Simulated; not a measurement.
# P: further runs on the relaxed cell, part 3 of 4

This session takes P and sets out to measure the bulk modulus from energies at several volumes.

DFT r2SCAN+D3(BJ), scalar-relativistic, plane waves, PAW. The steps go on from the part before.

### Step 6. The cell scaled to 0.91 of its volume

File input.yaml:

```yaml
crystal:
  lattice:
    - [1.626865719, -5.0955748889, 0.0]
    - [1.626865719, 5.0955748889, 0.0]
    - [0.0, 0.0, 4.2646658048]
  atoms:
    - { symbol: P, position: [0.8966365462, 0.1033634538, 0.0799530543] }
    - { symbol: P, position: [0.6033634538, 0.3966365462, 0.5799530543] }
    - { symbol: P, position: [0.1033634538, 0.8966365462, 0.9200469457] }
    - { symbol: P, position: [0.3966365462, 0.6033634538, 0.4200469457] }
basis:
  ecutwfc: 500
kpoints:
  mp_grid: { grid: [12, 12, 8] }
hamiltonian:
  xc: r2scan
  dispersion: d3bj
scf:
  occupations: { method: gaussian, width: 0.01 }
output:
  forces: true
  stress: true
  eigenvalues: true
relax:
  adjacent_minimum: "off"
  f_tol: 0.01
  max_steps: 30
  cell: { stress_tol: 0.1, fix: [volume] }
```

On the command line:

```bash
dft run input.yaml --threads 2 --pin off --max-ram 5120MiB --backend cpu --events-out ev --progress --plain --runs-dir out
```

Log:

```text
Warning: the engine holds no damping parameters fitted to this dispersion correction and functional, so the run takes those fitted to r2scan beside the three-body term, which d3bj leaves out (hamiltonian.dispersion, under Limitations)
Warning: RAYON_NUM_THREADS=2 ignored (pool sized by the plan → 2); use --threads N
Engine: dft, x86_64-unknown-linux-gnu
Pseudopotentials: kind: paw
Pseudopotential: P, paw, valence charge 5, recommended cutoff 500 eV (meta_gga), P.paw
Functional definition: r2SCAN
  parameter k0 = 0.174
  parameter k1 = 0.065
  parameter a1 = 4.9479
  exchange = r2scan_x(k0 = k0, k1 = k1, a1 = a1)
  correlation = r2scan_c
Crystal: 4 atoms, lattice volume = 70.707 Å³
Basis set: ecut = 500 eV, 1773 PW (Γ), exchange–correlation on 160×160×128 points (64 copies of the dense FFT grid, shifted against one another)
Bands: 14, of which v1, the nominal top of the filled ones, is band 10 counted from 1 (9 counted from 0)
Symmetry: 8 space group operations
Space group: Cmce (ITA 64), of the structure as read, at distance tolerance 4.1e-5 Å
k-points: 215 of 1152
Non-local potential: P, projectors of the file, l = 0: 2, l = 1: 2, l = 2: 2
PAW form: soft (Blöchl's): semilocal exchange-correlation on the pseudo side does not see the compensation charge
PAW frozen core: P, regenerated for the run's functional (the file was generated under x = pbe(κ = 0.804, μ = 0.2195149727645171), c = pbe(β = 0.06672455060314922))
PAW one-centre angular grid: P, 302 points (default); XC on 160 Gauss nodes
Initial density: superposition of atomic densities (neutral atoms: chi_scale 0, normalization atom), corrected by the library's trained network
Initial wavefunctions: pseudopotential atomic-orbital guess
Functional: x = r2scan, c = r2scan; τ floored in thin density (d = 2e-4 eV/Å³)
SCF iter   1: F=—  HF=-3037.188987 eV  |F-HF|=—  |Δ(HF+E_count)|=         —  Δρ=4.53e-3  dr2=1.13e-2  dr2_τ=4.09e-2  ethr=1.77e-3  ⟨swp⟩=8.3  Hψ=23558  notcnv=0
preconditioner: auto → none  [insulator: Δε(μ)=0.050 eV  Ē_g=9.787 eV  σ=0.010 eV  W_gap=0.58  n_scr=12 (ndim 8)  ℏωp=19.7 eV  f_vac=0.000  D(μ)=0.53/eV (n_scr^D=0)  ε∞_Penn≈5.1]
SCF iter   2: F=—  HF=-3037.235083 eV  |F-HF|=—  |Δ(HF+E_count)|=   4.61e-2  Δρ=2.55e-3  dr2=2.97e-3  dr2_τ=1.09e-4  ethr=5.65e-5  ⟨swp⟩=3.2  Hψ=9009  notcnv=0  defer=1
SCF iter   3: F=—  HF=-3037.235479 eV  |F-HF|=—  |Δ(HF+E_count)|=   3.96e-4  Δρ=1.13e-3  dr2=7.32e-4  dr2_τ=1.87e-5  ethr=1.49e-5  ⟨swp⟩=2.8  Hψ=5620  notcnv=0  defer=1
SCF iter   4: F=—  HF=-3037.235575 eV  |F-HF|=—  |Δ(HF+E_count)|=   9.60e-5  Δρ=1.74e-4  dr2=3.87e-5  dr2_τ=1.36e-6  ethr=3.66e-6  ⟨swp⟩=2.2  Hψ=5551  notcnv=0  defer=1
SCF iter   5: F=—  HF=-3037.235570 eV  |F-HF|=—  |Δ(HF+E_count)|=   4.63e-6  Δρ=4.95e-5  dr2=1.19e-6  dr2_τ=5.21e-8  ethr=1.94e-7  ⟨swp⟩=2.9  Hψ=6360  notcnv=0  defer=1
SCF iter   6: F=-3037.235571 eV  HF=-3037.235570 eV  |F-HF|=5.34e-8  |Δ(HF+E_count)|=   4.19e-7  Δρ=1.07e-5  dr2=5.39e-8  dr2_τ=1.92e-9  ethr=5.00e-10  ⟨swp⟩=5.1  Hψ=18314  notcnv=0
SCF 1 converged in 6 iterations: F = -3037.235571 eV  dr2 = 5.39e-8
relax step   1: F+E_penalty+E_count = -3037.23557054 eV  Δ(F+E_penalty+E_count) = +0.000e0 eV  max|allowed force component| = 2.154e-1 eV/Å  Δτ_max = 0.0000 Å  P = +5.169 GPa  Ω = 70.707 Å³  fix = [volume]  reactions: volume +5.169 GPa  (6 SCF iters, dr2 threshold 1.00e-7 eV, accepted)
Basis set: ecut = 500 eV, 1777 PW (Γ), exchange–correlation on 160×160×128 points (64 copies of the dense FFT grid, shifted against one another)
Initial density: handed on by an earlier stage of this run
Initial wavefunctions: those handed on with the density
iter 1 solved again at ethr=8.37e-6 eV; its pass at ethr=3.10e-3 eV (dr2=1.67e-3 eV) is discarded
SCF iter   1: F=—  HF=-3037.242078 eV  |F-HF|=—  |Δ(HF+E_count)|=         —  Δρ=1.55e-3  dr2=1.62e-3  dr2_τ=1.62e-3  ethr=8.37e-6  ⟨swp⟩=2.9  Hψ=26573  notcnv=0
preconditioner: auto → none  [insulator: Δε(μ)=0.045 eV  Ē_g=9.717 eV  σ=0.010 eV  W_gap=0.50  n_scr=12 (ndim 8)  ℏωp=19.7 eV  f_vac=0.000  D(μ)=0.40/eV (n_scr^D=0)  ε∞_Penn≈5.1]
SCF iter   2: F=—  HF=-3037.245544 eV  |F-HF|=—  |Δ(HF+E_count)|=   3.47e-3  Δρ=7.55e-4  dr2=3.06e-4  dr2_τ=6.79e-6  ethr=8.11e-6  ⟨swp⟩=3.0  Hψ=6456  notcnv=0
SCF iter   3: F=—  HF=-3037.245593 eV  |F-HF|=—  |Δ(HF+E_count)|=   4.90e-5  Δρ=3.97e-4  dr2=7.05e-5  dr2_τ=1.49e-6  ethr=1.53e-6  ⟨swp⟩=2.0  Hψ=4579  notcnv=0
SCF iter   4: F=—  HF=-3037.245624 eV  |F-HF|=—  |Δ(HF+E_count)|=   3.05e-5  Δρ=8.30e-5  dr2=2.55e-6  dr2_τ=7.83e-8  ethr=3.53e-7  ⟨swp⟩=2.4  Hψ=4948  notcnv=0
SCF iter   5: F=-3037.245626 eV  HF=-3037.245626 eV  |F-HF|=4.45e-8  |Δ(HF+E_count)|=   2.13e-6  Δρ=1.54e-5  dr2=9.54e-8  dr2_τ=1.74e-9  ethr=2.00e-9  ⟨swp⟩=8.1  Hψ=18056  notcnv=0
SCF 2 converged in 5 iterations: F = -3037.245626 eV  dr2 = 9.54e-8
relax step   2: F+E_penalty+E_count = -3037.24562606 eV  Δ(F+E_penalty+E_count) = -1.006e-2 eV  max|allowed force component| = 1.704e-1 eV/Å  Δτ_max = 0.0161 Å  P = +3.835 GPa  Ω = 70.707 Å³  energy of the carried Pulay correction = -1.322e-18 eV  fix = [volume]  reactions: volume +3.835 GPa  (5 SCF iters, dr2 threshold 4.00e-7 eV, accepted)
iter 1 solved again at ethr=1.16e-6 eV; its pass at ethr=3.10e-3 eV (dr2=2.32e-4 eV) is discarded
SCF iter   1: F=—  HF=-3037.248788 eV  |F-HF|=—  |Δ(HF+E_count)|=         —  Δρ=6.73e-4  dr2=2.21e-4  dr2_τ=2.36e-4  ethr=1.16e-6  ⟨swp⟩=3.1  Hψ=26279  notcnv=0
preconditioner: auto → none  [insulator: Δε(μ)=0.075 eV  Ē_g=9.698 eV  σ=0.010 eV  W_gap=0.74  n_scr=12 (ndim 8)  ℏωp=19.7 eV  f_vac=0.000  D(μ)=0.71/eV (n_scr^D=2)  ε∞_Penn≈5.1]
SCF iter   2: F=—  HF=-3037.249111 eV  |F-HF|=—  |Δ(HF+E_count)|=   3.24e-4  Δρ=3.23e-4  dr2=4.07e-5  dr2_τ=1.02e-6  ethr=1.11e-6  ⟨swp⟩=2.2  Hψ=5609  notcnv=0
SCF iter   3: F=—  HF=-3037.249128 eV  |F-HF|=—  |Δ(HF+E_count)|=   1.73e-5  Δρ=1.02e-4  dr2=1.47e-5  dr2_τ=1.69e-7  ethr=2.04e-7  ⟨swp⟩=2.5  Hψ=5141  notcnv=0
SCF iter   4: F=—  HF=-3037.249126 eV  |F-HF|=—  |Δ(HF+E_count)|=   2.48e-6  Δρ=3.21e-5  dr2=4.12e-7  dr2_τ=1.27e-8  ethr=7.37e-8  ⟨swp⟩=2.0  Hψ=4490  notcnv=0
SCF iter   5: F=-3037.249126 eV  HF=-3037.249126 eV  |F-HF|=5.07e-9  |Δ(HF+E_count)|=   2.43e-7  Δρ=6.59e-6  dr2=1.89e-8  dr2_τ=8.26e-10  ethr=2.00e-9  ⟨swp⟩=7.4  Hψ=16643  notcnv=0
SCF 3 converged in 5 iterations: F = -3037.249126 eV  dr2 = 1.89e-8
relax step   3: F+E_penalty+E_count = -3037.24912623 eV  Δ(F+E_penalty+E_count) = -3.500e-3 eV  max|allowed force component| = 5.669e-2 eV/Å  Δτ_max = 0.0072 Å  P = +3.391 GPa  Ω = 70.707 Å³  energy of the carried Pulay correction = -5.286e-18 eV  fix = [volume]  reactions: volume +3.391 GPa  (5 SCF iters, dr2 threshold 4.00e-7 eV, accepted)
Basis set: ecut = 500 eV, 1785 PW (Γ), exchange–correlation on 160×160×128 points (64 copies of the dense FFT grid, shifted against one another)
iter 1 solved again at ethr=9.00e-7 eV; its pass at ethr=3.10e-3 eV (dr2=1.80e-4 eV) is discarded
SCF iter   1: F=—  HF=-3037.249551 eV  |F-HF|=—  |Δ(HF+E_count)|=         —  Δρ=4.94e-4  dr2=1.56e-4  dr2_τ=1.16e-4  ethr=9.00e-7  ⟨swp⟩=3.1  Hψ=25964  notcnv=0
preconditioner: auto → none  [insulator: Δε(μ)=0.083 eV  Ē_g=9.689 eV  σ=0.010 eV  W_gap=0.51  n_scr=12 (ndim 8)  ℏωp=19.7 eV  f_vac=0.000  D(μ)=0.42/eV (n_scr^D=0)  ε∞_Penn≈5.2]
SCF iter   2: F=—  HF=-3037.249786 eV  |F-HF|=—  |Δ(HF+E_count)|=   2.34e-4  Δρ=2.35e-4  dr2=2.68e-5  dr2_τ=7.18e-7  ethr=7.81e-7  ⟨swp⟩=2.1  Hψ=5547  notcnv=0
SCF iter   3: F=—  HF=-3037.249792 eV  |F-HF|=—  |Δ(HF+E_count)|=   5.82e-6  Δρ=1.16e-4  dr2=6.84e-6  dr2_τ=1.08e-7  ethr=1.34e-7  ⟨swp⟩=2.0  Hψ=4522  notcnv=0
SCF iter   4: F=—  HF=-3037.249794 eV  |F-HF|=—  |Δ(HF+E_count)|=   2.22e-6  Δρ=2.50e-5  dr2=3.06e-7  dr2_τ=7.88e-9  ethr=3.42e-8  ⟨swp⟩=2.4  Hψ=5071  notcnv=0
SCF iter   5: F=-3037.249794 eV  HF=-3037.249794 eV  |F-HF|=3.07e-9  |Δ(HF+E_count)|=   1.65e-7  Δρ=4.64e-6  dr2=8.85e-9  dr2_τ=1.80e-10  ethr=1.00e-9  ⟨swp⟩=7.7  Hψ=16802  notcnv=0
SCF 4 converged in 5 iterations: F = -3037.249794 eV  dr2 = 8.85e-9
relax step   4: F+E_penalty+E_count = -3037.24979397 eV  Δ(F+E_penalty+E_count) = -6.677e-4 eV  max|allowed force component| = 1.028e-2 eV/Å  Δτ_max = 0.0047 Å  P = +3.165 GPa  Ω = 70.707 Å³  energy of the carried Pulay correction = -3.965e-18 eV  fix = [volume]  reactions: volume +3.165 GPa  (5 SCF iters, dr2 threshold 2.01e-7 eV, accepted)
iter 1 solved again at ethr=2.11e-8 eV; its pass at ethr=3.10e-3 eV (dr2=4.21e-6 eV) is discarded
SCF iter   1: F=—  HF=-3037.249813 eV  |F-HF|=—  |Δ(HF+E_count)|=         —  Δρ=9.19e-5  dr2=5.77e-6  dr2_τ=2.50e-6  ethr=2.11e-8  ⟨swp⟩=3.0  Hψ=24688  notcnv=0
preconditioner: auto → none  [insulator: Δε(μ)=0.083 eV  Ē_g=9.689 eV  σ=0.010 eV  W_gap=0.50  n_scr=12 (ndim 8)  ℏωp=19.7 eV  f_vac=0.000  D(μ)=0.39/eV (n_scr^D=0)  ε∞_Penn≈5.2]
SCF iter   2: F=—  HF=-3037.249814 eV  |F-HF|=—  |Δ(HF+E_count)|=   9.33e-7  Δρ=3.97e-5  dr2=7.18e-7  dr2_τ=6.20e-9  ethr=2.11e-8  ⟨swp⟩=2.0  Hψ=4796  notcnv=0
SCF iter   3: F=—  HF=-3037.249814 eV  |F-HF|=—  |Δ(HF+E_count)|=   4.72e-8  Δρ=8.48e-6  dr2=5.64e-8  dr2_τ=8.71e-10  ethr=3.59e-9  ⟨swp⟩=2.9  Hψ=5328  notcnv=0
SCF iter   4: F=—  HF=-3037.249814 eV  |F-HF|=—  |Δ(HF+E_count)|=   5.67e-9  Δρ=3.63e-6  dr2=1.79e-8  dr2_τ=2.76e-10  ethr=3.30e-11  ⟨swp⟩=7.5  Hψ=16615  notcnv=0
SCF iter   5: F=-3037.249814 eV  HF=-3037.249814 eV  |F-HF|=3.80e-10  |Δ(HF+E_count)|=   3.02e-9  Δρ=1.31e-6  dr2=6.22e-10  dr2_τ=9.09e-12  ethr=3.30e-11  ⟨swp⟩=5.7  Hψ=11759  notcnv=0
SCF 5 converged in 5 iterations: F = -3037.249814 eV  dr2 = 6.22e-10
relax step   5: F+E_penalty+E_count = -3037.24981384 eV  Δ(F+E_penalty+E_count) = -1.988e-5 eV  max|allowed force component| = 1.722e-3 eV/Å  Δτ_max = 0.0004 Å  P = +3.163 GPa  Ω = 70.707 Å³  energy of the carried Pulay correction = -1.322e-18 eV  fix = [volume]  reactions: volume +3.163 GPa  (5 SCF iters, dr2 threshold 6.60e-9 eV, accepted)
Initial wavefunctions: pseudopotential atomic-orbital guess (no wavefunctions were taken with the density)
iter 1 solved again at ethr=7.68e-7 eV; its pass at ethr=3.10e-3 eV (dr2=1.54e-4 eV) is discarded
SCF iter   1: F=—  HF=-3037.249817 eV  |F-HF|=—  |Δ(HF+E_count)|=         —  Δρ=7.85e-6  dr2=4.15e-9  dr2_τ=1.43e-8  ethr=7.68e-7  ⟨swp⟩=3.7  Hψ=33898  notcnv=0
eigensolver tolerance schedule: the retry pair's looser diagonalisation over-reported the residual by 37014.49 of it (diagonalisation noise at an unbounded share of the residual, at the tolerance the schedule requests for it); recorded, not acted on — ethr = c·dr2/N_el stays at c = 1.0e-1
SCF iter   2: F=—  HF=-3037.249817 eV  |F-HF|=—  |Δ(HF+E_count)|=   4.42e-7  Δρ=4.12e-6  dr2=1.33e-9  dr2_τ=1.83e-9  ethr=2.08e-11  ⟨swp⟩=4.8  Hψ=8968  notcnv=0
SCF iter   3: F=—  HF=-3037.249817 eV  |F-HF|=—  |Δ(HF+E_count)|=   1.64e-8  Δρ=1.72e-6  dr2=2.51e-10  dr2_τ=2.90e-10  ethr=6.66e-12  ⟨swp⟩=2.0  Hψ=5160  notcnv=0
SCF iter   4: F=-3037.249817 eV  HF=-3037.249817 eV  |F-HF|=9.37e-11  |Δ(HF+E_count)|=   3.53e-9  Δρ=2.20e-7  dr2=1.15e-10  dr2_τ=1.46e-12  ethr=1.00e-12  ⟨swp⟩=6.9  Hψ=16570  notcnv=0
SCF 6 converged in 4 iterations: F = -3037.249817 eV  dr2 = 1.15e-10
relax step   6: F+E_penalty+E_count = -3037.24981701 eV  Δ(F+E_penalty+E_count) = -3.170e-6 eV  max|allowed force component| = 1.715e-3 eV/Å  Δτ_max = 0.0000 Å  P = +3.163 GPa  Ω = 70.707 Å³  fix = [volume]  reactions: volume +3.163 GPa  stress off target by 3.06e-2 GPa on what of the cell is left free  SCF on the basis re-selected at this cell (its energy is not comparable with the rows above)  (4 SCF iters)
basis re-selected at this cell: Δ(F+E_penalty+E_count) = -3.170e-6 eV, ΔP = -0.000 GPa vs the last step (what re-selecting the basis moved, of the pressure what is left beyond the Pulay correction that the steps carried, after the strain that the cell walked since its last selection, with what the two solves' SCF thresholds leave and, on support functions, any second-order correction that the steps lacked; it is no measure of the basis error at this ecutwfc). This SCF's stress stands 3.06e-2 GPa from its target on what of the cell is left free (relax.cell.stress_tol is 1.00e-1 GPa) and its largest allowed force component is 1.72e-3 eV/Å (relax.f_tol is 1.00e-2 eV/Å): within both
SCF converged after 4 iterations
Free energy (F): -3037.249817 eV
Harris-Foulkes:  -3037.249817 eV  (|F-HF|=9.37e-11)
Internal energy: -3037.249797 eV  (E = F + TS)
E sigma→0 (E₀):  -3037.249807 eV
Entropy (-TS):   -0.000020 eV (-0.005 meV/atom)
Fermi energy:    8.656569 eV
--- Per-component energies (eV) ---
  E_band       = 25.770274
  E_kinetic    = 283.450202
  E_local      = -233.952488  (includes V_loc(G=0)·N_el)
  E_nonlocal   = 133.677811
  E_hartree    = 62.016545
  E_xc         = -234.470959
  E_vxc        = -261.970683  (∫ρ·V_xc dr)
  E_paw        = -2303.180273  (= ΣΔE_a)
  E_vpaw       = -31.452067  (= ΣTr[D̂ρ^β])
  E_aug_tail   = 0.000002  (compensation charges beyond the density's cutoff)
  E_vtau       = 11.984490  (kinetic-family band-sum trace: ∫τ·v_τ [+ j·A + Jᵃ·Aᵃ] dr)
  E_ewald      = -743.682861
  E_disp       = -0.744408  (pairwise vdW)
  E_core_change = -0.363369  (= ΣΔE_core)
  E_smearing   = -0.000020  (= −TS)
  E_closure    = 0.000000  (closes the sum)
  Σ components = -3037.249817   (vs F -3037.249817, Δ=0.00e0)
--- Forces (eV/Å), atoms counted from 1 ---
  atom   1  P      0.00000000     0.00171538     0.00161683
  atom   2  P      0.00000000    -0.00171538     0.00161683
  atom   3  P     -0.00000000    -0.00171538    -0.00161683
  atom   4  P     -0.00000000     0.00171538    -0.00161683
  max |Σ_I F_I| component: 8.67e-19 eV/Å
--- Stress (GPa, compression-positive) ---
        3.145347      -0.000000       0.000000
       -0.000000       3.193452      -0.000000
        0.000000      -0.000000       3.149776
  P = ⅓ Tr σ = 3.1629 GPa (31.629 kbar)
--- Band table (eV; the first three rows and the last of 215) ---
  k-point 0: bands = ["-8.4841", "-5.0276", "-1.3224", "0.8162", "3.1725", "4.0885", "4.1021", "5.4394", "5.6157", "6.9837", "9.4252", "9.8722", "10.5755", "12.0436"]
  k-point 1: bands = ["-8.3801", "-5.1598", "-1.4599", "0.8399", "3.2679", "3.6458", "4.1652", "5.6055", "6.3651", "6.3766", "9.7003", "10.3936", "10.4936", "11.7276"]
  k-point 2: bands = ["-8.0730", "-5.5782", "-1.5611", "0.7053", "2.4616", "4.3843", "4.6045", "5.4222", "5.5450", "7.5912", "10.0800", "10.1837", "11.1912", "11.5504"]
  k-point 214: bands = ["-6.7815", "-6.7815", "-1.8282", "-1.8282", "4.9963", "4.9963", "5.8666", "5.8666", "7.0799", "7.0799", "10.0737", "10.0737", "11.5883", "11.5883"]
--- Relaxed structure (5 steps of the walk, 5 accepted, 1 SCFs on fresh bases) ---
  F+E_penalty+E_count = -3037.24981701 eV   max|allowed force component| = 1.715e-3 eV/Å   (the final SCF, on the basis selected at the relaxed cell)
  cell:  # Å, volume = 70.7066 Å³
    - [1.644818848147849, -5.083422685443347, 0.0]
    - [1.644818848147849, 5.083422685443347, 0.0]
    - [0.0, 0.0, 4.228200798018294]
  atoms:
    - { symbol: P, position: [0.8950148875758357, 0.1049851124241643, 0.0770471242914583] }
    - { symbol: P, position: [0.6049851124241644, 0.3950148875758355, 0.5770471242914583] }
    - { symbol: P, position: [0.1049851124241643, 0.8950148875758357, 0.9229528757085419] }
    - { symbol: P, position: [0.3950148875758355, 0.6049851124241644, 0.42295287570854173] }
```

Wall time 3.2 min (2 threads of Intel Xeon at 2.50GHz (Skylake/Cascade Lake), shared host); peak memory 0.8 GiB.

Relaxation path:

| step | energy from step 1 (eV/cell) | largest force component (eV/Å) | pressure (GPa) | volume (Å³) |
| --- | --- | --- | --- | --- |
| 1 | 0.0000 | 0.2154 | 5.17 | 70.71 |
| 2 | -0.0101 | 0.1704 | 3.84 | 70.71 |
| 3 | -0.0136 | 0.0567 | 3.39 | 70.71 |
| 4 | -0.0142 | 0.0103 | 3.16 | 70.71 |
| 5 | -0.0142 | 0.0017 | 3.16 | 70.71 |
| 6 | -0.0142 | 0.0017 | 3.16 | 70.71 |

Step 1 is the start. Step 6 repeats the geometry before it on a plane-wave basis chosen anew for that cell, so its energy need not be comparable with the rows above.

Lengths and angles in the start's conventional setting:

|  | before | after | change |
| --- | --- | --- | --- |
| a (Å) | 3.254 | 3.290 | +1.1 % |
| b (Å) | 10.191 | 10.167 | -0.2 % |
| c (Å) | 4.265 | 4.228 | -0.9 % |
| volume (Å³/atom) | 17.68 | 17.68 | 0.0 % |
| shortest distance (Å) | 2.180 | 2.201 | +1.0 % |
| space group (0.01 Å) | Cmce | Cmce | same |

The run keeps the 8 symmetry operations of the start, so it could not have lowered the symmetry.

(Part 3 of 4 ends here.)
